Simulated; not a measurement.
# Y: stress in a strained cell

Y is deformed so: equal xy, yz and zx engineering shear strains of -1 %. What stress and forces result, by LAPW, PAW and all-electron datasets made for the crystal?

Program: an electronic-structure code. Level of theory: DFT LDA, scalar-relativistic. These are calculated values, not measurements.

### Step 1. The system as given

It takes space group P6_3/mmc (No. 194, hexagonal). The conventional cell has a = 3.651 Å, b = 3.651 Å, c = 5.747 Å, α = 90.00°, β = 90.00°, γ = 120.00°. Around Y (site symmetry -6m2) lie 12 Y at 3.56 to 3.65 Å.

Coordinates:

```
CELL_PARAMETERS angstrom
3.65150 0.00000 0.00000
-1.82575 3.16229 0.00000
0.00000 0.00000 5.74740
ATOMIC_POSITIONS crystal
Y 0.33333 0.66667 0.25000
Y 0.66667 0.33333 0.75000
```

Atoms are numbered in the order of the input: Y1, Y2.

### Step 2. After the deformation

Space group P6_3/mmc before, P-1 after.

### Step 3. Full-potential LAPW

input.yaml reads:

```yaml
crystal:
  lattice:
    - [3.6514992371, -0.0182574962, -0.0182574962]
    - [-1.841561074, 3.1714198493, -0.0066827074]
    - [-0.028737, -0.028737, 5.7474]
  atoms:
    - { symbol: "Y", position: [0.3333333333, 0.6666666667, 0.25] }
    - { symbol: "Y", position: [0.6666666667, 0.3333333333, 0.75] }
kpoints:
  mp_grid: { grid: [12, 12, 7] }
  band_path:
    path:
      - [0.0, 0.0, 0.0]
      - [0.0, 0.0, 0.5]
      - [-0.5, 0.5, 0.0]
      - [0.0, 0.0, 0.0]
      - [0.0, -0.5, 0.0]
      - [-0.5, 0.0, 0.5]
      - [0.0, 0.0, 0.0]
      - [-0.5, 0.0, 0.0]
      - [0.0, -0.5, 0.5]
    npoints: 5
scf:
  occupations: { method: fermi_dirac, width: 0.08 }
hamiltonian:
  xc: lda
  pseudopotentials: { kind: all_electron, lapw: { basis_error: 0.00025 } }
output:
  forces: true
  stress: true
  eigenvalues: true
```

Started as:

```bash
dft run input.yaml --threads 1 --pin off --max-ram 3072MiB --backend cpu --events-out ev --progress --plain --runs-dir out
```

The log of the run:

```text
LAPW: plane waves up to 6.398 Å⁻¹, error target 2.5e-4 eV per atom; small_component_spin mean_spin; Y in spheres of 1.768 Å, 21 of its electrons in bands, Dirac shells []
Engine: dft
Pseudopotentials: kind: all_electron
Pseudopotential: Y, LAPW, valence charge 21, Koelling and Harmon's equation, gaussian nucleus
Functional definition: SPW92
  exchange = slater_x
  correlation = pw_c
Crystal: 2 atoms, lattice volume = 66.361 Å³
Basis set: ecut = 155.95282914474873 eV, 297 PW (Γ), exchange–correlation at level 2
Bands: 26, of which v1, the nominal top of the filled ones, is band 21 counted from 1 (20 counted from 0)
Symmetry: 2 space group operations
Space group: P-1 (ITA 2), of the structure as read, at distance tolerance 4.0e-5 Å
k-points: 506 of 1008
Non-local potential: Y, projectors of the file, none
Initial density: superposition of atomic densities (chi_scale 0.1, normalization cell)
Initial wavefunctions: plane waves of lowest kinetic energy (no species holds an atomic orbital)
Functional: x = slater, c = lda
iter 1 solved again at ethr=1.41e-4 eV; its pass at ethr=1.00e-1 eV (dr2=5.91e-2 eV) is discarded
SCF iter   1: F=—  HF=-184032.667059 eV  |F-HF|=—  |Δ(HF+E_count)|=         —  Δρ=8.87e-3  dr2=5.96e-2  ethr=1.41e-4  ⟨swp⟩=3.0  Hψ=82868  notcnv=0
preconditioner: auto → Kerker (q_TF=auto, 2.528 Å⁻¹)  [metal: Δε(μ)=0.000 eV  Ē_g=2.952 eV  σ=0.080 eV  W_gap=0.00  n_scr=22 (ndim 8)  ℏωp=11.2 eV  f_vac=0.000  D(μ)=4.04/eV (n_scr^D=36)]
SCF iter   2: F=—  HF=-184032.621097 eV  |F-HF|=—  |Δ(HF+E_count)|=   4.60e-2  Δρ=5.67e-3  dr2=2.69e-2  ethr=1.41e-4  ⟨swp⟩=2.0  Hψ=41563  notcnv=0
SCF iter   3: F=—  HF=-184032.617986 eV  |F-HF|=—  |Δ(HF+E_count)|=   3.11e-3  Δρ=2.96e-3  dr2=8.30e-3  ethr=6.41e-5  ⟨swp⟩=2.0  Hψ=41510  notcnv=0
SCF iter   4: F=—  HF=-184032.618414 eV  |F-HF|=—  |Δ(HF+E_count)|=         —  Δρ=9.81e-4  dr2=1.07e-3  ethr=1.98e-5  ⟨swp⟩=2.0  Hψ=41510  notcnv=0
the basis was enlarged: its passes take 73.5 KiB over the memory plan, 1 of 1 planned eigensolver slots
iter 5 solved again at ethr=1.97e-7 eV; its pass at ethr=2.55e-6 eV (dr2=8.29e-5 eV) is discarded
SCF iter   5: F=—  HF=-184032.618416 eV  |F-HF|=—  |Δ(HF+E_count)|=   2.44e-6  Δρ=2.82e-4  dr2=8.29e-5  ethr=1.97e-7  ⟨swp⟩=2.0  Hψ=68857  notcnv=0
SCF iter   6: F=—  HF=-184032.618413 eV  |F-HF|=—  |Δ(HF+E_count)|=   3.66e-6  Δρ=1.14e-4  dr2=1.26e-5  ethr=1.97e-7  ⟨swp⟩=2.0  Hψ=41512  notcnv=0
SCF iter   7: F=—  HF=-184032.618412 eV  |F-HF|=—  |Δ(HF+E_count)|=   2.75e-7  Δρ=1.42e-5  dr2=1.76e-7  ethr=2.99e-8  ⟨swp⟩=2.0  Hψ=41512  notcnv=0
SCF iter   8: F=-184032.618412 eV  HF=-184032.618412 eV  |F-HF|=3.67e-9  |Δ(HF+E_count)|=   1.09e-8  Δρ=4.57e-6  dr2=1.78e-8  ethr=4.20e-10  ⟨swp⟩=3.0  Hψ=42552  notcnv=0
SCF 1 converged in 8 iterations: F = -184032.618412 eV  dr2 = 1.78e-8
NSCF: frozen V_eff on 41 k-points
SCF converged after 8 iterations
Free energy (F): -184032.618412 eV
Harris-Foulkes:  -184032.618412 eV  (|F-HF|=3.67e-9)
Internal energy: -184032.534338 eV  (E = F + TS)
E sigma→0 (E₀):  -184032.576375 eV
Entropy (-TS):   -0.084074 eV (-42.037 meV/atom)
Fermi energy:    10.420246 eV
--- Per-component energies (eV) ---
  E_band       = -2926.555440
  E_kinetic    = 189723.433695
  E_xc         = -5759.752762
  E_electrostatic = -367996.215272  (all electrons and nuclei)
  E_smearing   = -0.084074  (= −TS)
  E_closure    = 0.000000  (closes the sum)
  E_atoms      = -184022.436703  (free atoms, spherical and without spin; not in F)
  Σ components = -184032.618412   (vs F -184032.618412, Δ=0.00e0)
  Basis errors (estimates in eV, not in F): energy 3.7e-5 per atom: plane waves 2.7e-5 (1.4e-5 summed), levels above the bands 5.1e-17, relativity 1.0e-9, radial functions 1.0e-5, core shells 9.9e-8; eigenvalues (radial functions only) 2.5e-7; not estimated: angular momenta, meshes, grids; target (lapw.basis_error) 2.5e-4; muffin-tin radii Y 1.768 Å
--- Forces (eV/Å), atoms counted from 1 ---
  atom   1  Y      0.01263438     0.00006101     0.00087775
  atom   2  Y     -0.01263438    -0.00006101    -0.00087775
  max |Σ_I F_I| component: 0.00e0 eV/Å
--- Stress (GPa, compression-positive) ---
       -3.714700       0.266923       0.224249
        0.266923      -3.711843       0.224257
        0.224249       0.224257      -4.294320
  P = ⅓ Tr σ = -3.9070 GPa (-39.070 kbar)
--- Band table (eV; the first three rows and the last of 506) ---
  k-point 0: bands = ["-135.3856", "-135.3856", "-135.3850", "-135.3850", "-135.3849", "-135.3849", "-135.3797", "-135.3797", "-135.3796", "-135.3796", "-32.1500", "-32.0790", "-12.4666", "-12.0004", "-11.9959", "-11.9137", "-11.9092", "-11.8812", "5.7815", "8.5582", "11.3231", "12.0470", "12.1791", "12.3747", "12.6374", "12.7547"]
  k-point 1: bands = ["-135.3856", "-135.3856", "-135.3850", "-135.3850", "-135.3849", "-135.3849", "-135.3797", "-135.3797", "-135.3796", "-135.3796", "-32.1465", "-32.0825", "-12.4392", "-11.9962", "-11.9916", "-11.9180", "-11.9149", "-11.9105", "5.9133", "8.4610", "11.2025", "11.9792", "12.0956", "12.2608", "12.5296", "12.6461"]
  k-point 2: bands = ["-135.3856", "-135.3856", "-135.3850", "-135.3850", "-135.3849", "-135.3849", "-135.3797", "-135.3797", "-135.3796", "-135.3796", "-32.1367", "-32.0924", "-12.3615", "-11.9973", "-11.9842", "-11.9796", "-11.9300", "-11.9253", "6.2920", "8.1162", "11.0679", "11.8999", "11.9046", "12.0393", "12.2924", "12.4077"]
  k-point 505: bands = ["-135.3856", "-135.3856", "-135.3850", "-135.3850", "-135.3849", "-135.3849", "-135.3797", "-135.3797", "-135.3796", "-135.3796", "-32.0835", "-32.0780", "-12.4222", "-12.3957", "-12.0547", "-12.0491", "-12.0203", "-12.0118", "8.6758", "8.8846", "10.3722", "10.4967", "11.7463", "11.8495", "12.8399", "13.5362"]
```

Run time: 51 s. Hardware: 1 thread of Intel Xeon 6975P-C (Granite Rapids), shared host; peak memory 1.2 GiB.

Read from it: pressure -3.91 GPa; no gap; largest force 0.013 eV/Å.

### Step 4. PAW on the default files

input.yaml reads:

```yaml
crystal:
  lattice:
    - [3.6514992371, -0.0182574962, -0.0182574962]
    - [-1.841561074, 3.1714198493, -0.0066827074]
    - [-0.028737, -0.028737, 5.7474]
  atoms:
    - { symbol: "Y", position: [0.3333333333, 0.6666666667, 0.25] }
    - { symbol: "Y", position: [0.6666666667, 0.3333333333, 0.75] }
kpoints:
  mp_grid: { grid: [12, 12, 7] }
scf:
  occupations: { method: fermi_dirac, width: 0.08 }
hamiltonian:
  xc: lda
  pseudopotentials: { kind: paw }
output:
  forces: true
  stress: true
  eigenvalues: true
  efg: { contact_densities: true }
  write_density: true
  write_potential: true
  elf: true
  volumetric_format: npy
```

Started as:

```bash
dft run input.yaml --threads 1 --pin off --max-ram 3072MiB --backend cpu --events-out ev --progress --plain --runs-dir out
```

The log of the run:

```text
Y: output.efg is read without spin–orbit coupling, which moves field gradients at and beside such atoms by some per cent and up to a factor of two; PAW files take it under magnetization.noncollinear and magnetization.spin_orbit
[... 1 set-up line as earlier in the session ...]
Pseudopotentials: kind: paw
Pseudopotential: Y, paw, valence charge 11, recommended cutoff 420 eV (normal)
[... 3 set-up lines as earlier in the session ...]
Crystal: 2 atoms, lattice volume = 66.361 Å³
Basis set: ecut = 420 eV, 1285 PW (Γ)
Bands: 15, of which v1, the nominal top of the filled ones, is band 11 counted from 1 (10 counted from 0)
[... 2 set-up lines as earlier in the session ...]
k-points: 506 of 1008
Non-local potential: Y, projectors of the file, l = 0: 3, l = 1: 2, l = 2: 2, l = 3: 1
PAW form: soft (Blöchl's): semilocal exchange-correlation on the pseudo side does not see the compensation charge
PAW frozen core: Y, regenerated for the run's functional, and the local potential with it (the file was generated under x = pbe(κ = 0.804, μ = 0.2195149727645171), c = pbe(β = 0.06672455060314922))
PAW one-centre angular grid: Y, 590 points (default); XC on 64 Gauss nodes
Initial density: superposition of atomic densities (neutral atoms: chi_scale 0, normalization atom), corrected by the library's trained network
Initial wavefunctions: pseudopotential atomic-orbital guess
[... 1 set-up line as earlier in the session ...]
SCF iter   1: F=—  HF=-7491.065517 eV  |F-HF|=—  |Δ(HF+E_count)|=         —  Δρ=4.70e-3  dr2=4.02e-3  ethr=1.77e-3  ⟨swp⟩=4.2  Hψ=33283  notcnv=0
preconditioner: auto → Kerker (q_TF=auto, 2.270 Å⁻¹)  [metal: Δε(μ)=0.001 eV  Ē_g=2.482 eV  σ=0.080 eV  W_gap=0.00  n_scr=18 (ndim 8)  ℏωp=11.2 eV  f_vac=0.000  D(μ)=4.12/eV (n_scr^D=36)]
SCF iter   2: F=—  HF=-7491.064815 eV  |F-HF|=—  |Δ(HF+E_count)|=   7.02e-4  Δρ=2.50e-3  dr2=1.30e-3  ethr=1.83e-5  ⟨swp⟩=2.9  Hψ=16191  notcnv=0
SCF iter   3: F=—  HF=-7491.064726 eV  |F-HF|=—  |Δ(HF+E_count)|=   8.87e-5  Δρ=2.81e-4  dr2=3.48e-5  ethr=5.89e-6  ⟨swp⟩=2.9  Hψ=13101  notcnv=0
SCF iter   4: F=—  HF=-7491.064722 eV  |F-HF|=—  |Δ(HF+E_count)|=   3.89e-6  Δρ=1.12e-4  dr2=6.23e-6  ethr=1.58e-7  ⟨swp⟩=2.0  Hψ=12137  notcnv=0
SCF iter   5: F=—  HF=-7491.064723 eV  |F-HF|=—  |Δ(HF+E_count)|=   1.10e-6  Δρ=1.91e-5  dr2=3.04e-7  ethr=2.83e-8  ⟨swp⟩=2.0  Hψ=12257  notcnv=0
SCF iter   6: F=-7491.064723 eV  HF=-7491.064723 eV  |F-HF|=1.93e-8  |Δ(HF+E_count)|=   8.15e-8  Δρ=6.42e-6  dr2=2.58e-8  ethr=4.55e-10  ⟨swp⟩=7.3  Hψ=40808  notcnv=0
SCF 1 converged in 6 iterations: F = -7491.064723 eV  dr2 = 2.58e-8
SCF converged after 6 iterations
Free energy (F): -7491.064723 eV
Harris-Foulkes:  -7491.064723 eV  (|F-HF|=1.93e-8)
Internal energy: -7490.980650 eV  (E = F + TS)
E sigma→0 (E₀):  -7491.022686 eV
Entropy (-TS):   -0.084073 eV (-42.037 meV/atom)
Fermi energy:    8.971765 eV
--- Per-component energies (eV) ---
  E_band       = -250.796327
  E_kinetic    = 608.634359
  E_local      = -1245.310849  (includes V_loc(G=0)·N_el)
  E_nonlocal   = 108.319813
  E_hartree    = 392.841652
  E_xc         = -341.697725
  E_vxc        = -394.829673  (∫ρ·V_xc dr)
  E_paw        = -5448.738591  (= ΣΔE_a)
  E_vpaw       = -113.287737  (= ΣTr[D̂ρ^β])
  E_aug_tail   = 0.000003  (compensation charges beyond the density's cutoff)
  E_ewald      = -1565.688482
  E_core_change = 0.659172  (= ΣΔE_core)
  E_smearing   = -0.084073  (= −TS)
  E_closure    = -0.000000  (closes the sum)
  Σ components = -7491.064723   (vs F -7491.064723, Δ=0.00e0)
--- Forces (eV/Å), atoms counted from 1 ---
  atom   1  Y      0.01264211     0.00006108     0.00087950
  atom   2  Y     -0.01264211    -0.00006108    -0.00087950
  max |Σ_I F_I| component: 0.00e0 eV/Å
--- Stress (GPa, compression-positive) ---
       -3.714778       0.267068       0.224329
        0.267068      -3.711910       0.224335
        0.224329       0.224335      -4.295093
  P = ⅓ Tr σ = -3.9073 GPa (-39.073 kbar)
--- PAW observables at the nuclei: V_zz in 10²¹ V/m², potentials from the cell's mean, atoms counted from 1 ---
  atom   1  Y  V_zz =    +2.586838   η = 0.1530   by run symmetry: allowed
            electrostatic potential = -5714.527810 V   contact ρ = 441946.093488 e/Å³
  atom   2  Y  V_zz =    +2.586838   η = 0.1530   by run symmetry: allowed
            electrostatic potential = -5714.527810 V   contact ρ = 441946.093488 e/Å³
--- Band table (eV; the first three rows and the last of 506) ---
  k-point 0: bands = ["-33.5989", "-33.5279", "-13.9176", "-13.4517", "-13.4472", "-13.3651", "-13.3606", "-13.3328", "4.3336", "7.1106", "9.8733", "10.5987", "10.7308", "10.9263", "11.1890"]
  k-point 1: bands = ["-33.5954", "-33.5314", "-13.8902", "-13.4475", "-13.4430", "-13.3694", "-13.3664", "-13.3619", "4.4653", "7.0132", "9.7529", "10.5310", "10.6473", "10.8125", "11.0813"]
  k-point 2: bands = ["-33.5856", "-33.5413", "-13.8126", "-13.4487", "-13.4355", "-13.4310", "-13.3814", "-13.3767", "4.8439", "6.6681", "9.6189", "10.4517", "10.4563", "10.5911", "10.8441"]
  k-point 505: bands = ["-33.5324", "-33.5269", "-13.8732", "-13.8467", "-13.5060", "-13.5004", "-13.4716", "-13.4632", "7.2281", "7.4367", "8.9239", "9.0482", "10.2973", "10.4000", "11.3914"]
```

Run time: 14 s. Hardware: 1 thread of Intel Xeon 6975P-C (Granite Rapids), shared host; peak memory 0.68 GiB.

In short: pressure -3.91 GPa; no gap; largest force 0.013 eV/Å; Vzz Y1 2.59 (η = 0.15) (10²¹ V/m²).

Density in a lattice plane of the grid's cell (edges 3.65 and 5.75 Å, at 0.333 of the third edge), which holds Y.

Values in e/Å³, 12 rows by 8 columns:
```
0.11 0.09 0.09 0.12 0.31 0.67 0.58 0.23
0.16 0.10 0.10 0.26 1.48 3.13 2.77 0.92
0.21 0.10 0.11 0.42 2.49 3.51 3.64 1.57
0.16 0.09 0.10 0.27 1.51 3.09 2.70 0.88
0.10 0.09 0.09 0.13 0.31 0.64 0.53 0.21
0.09 0.09 0.09 0.10 0.11 0.13 0.13 0.10
0.10 0.12 0.12 0.10 0.10 0.10 0.10 0.10
0.16 0.25 0.23 0.14 0.11 0.11 0.11 0.11
0.21 0.40 0.36 0.17 0.11 0.11 0.11 0.12
0.16 0.26 0.24 0.14 0.11 0.11 0.11 0.11
0.11 0.13 0.12 0.10 0.10 0.10 0.10 0.10
0.09 0.09 0.09 0.09 0.11 0.13 0.12 0.10
```
Columns run along the first of these edges and rows up along the second, over one cell in 8 and 12 even steps from the bottom left corner. Atoms in the plane (fractional): Y at (0.67, 0.75).

ELF in the same plane.

Ten even steps from ' ' (0.12) to '@' (0.84):
```
..--======::      ..::::..      
  ::====::      --**%%%%##==..  
    ::--..    ==%%@@@@@@@@@@**..
    ....    ::##@@@@%%##@@@@%%==
    ....    --%%@@%%++==##@@@@++
    ....    ::##@@@@%%##@@@@%%==
    ::::..    ==%%@@@@@@@@%%++..
  ::====::    ..--**####**==..  
..--==++==::        ......      
::--------::::....      ......::
............::::----======----::
            ..::==++******++--..
              ..--**####**==::  
  ..::::..      --++####**--..  
  ::----::..    ::++####**--..  
  ..::::::      --++####**--..  
      ..      ..--**####**==..  
            ..::==********==::..
............::::----====------::
::----------::....          ..::
```
Columns run along the first of these edges and rows up along the second, over one cell in 16 and 20 even steps from the bottom left corner. Atoms in the plane (fractional): Y at (0.67, 0.75).

Both are smooth fields of the valence electrons: close to the nuclei they are not physical.

Outside the cores ELF peaks at 0.76 between the atoms, 2.5 Å from Y.

(Part 1 of 2 ends here.)
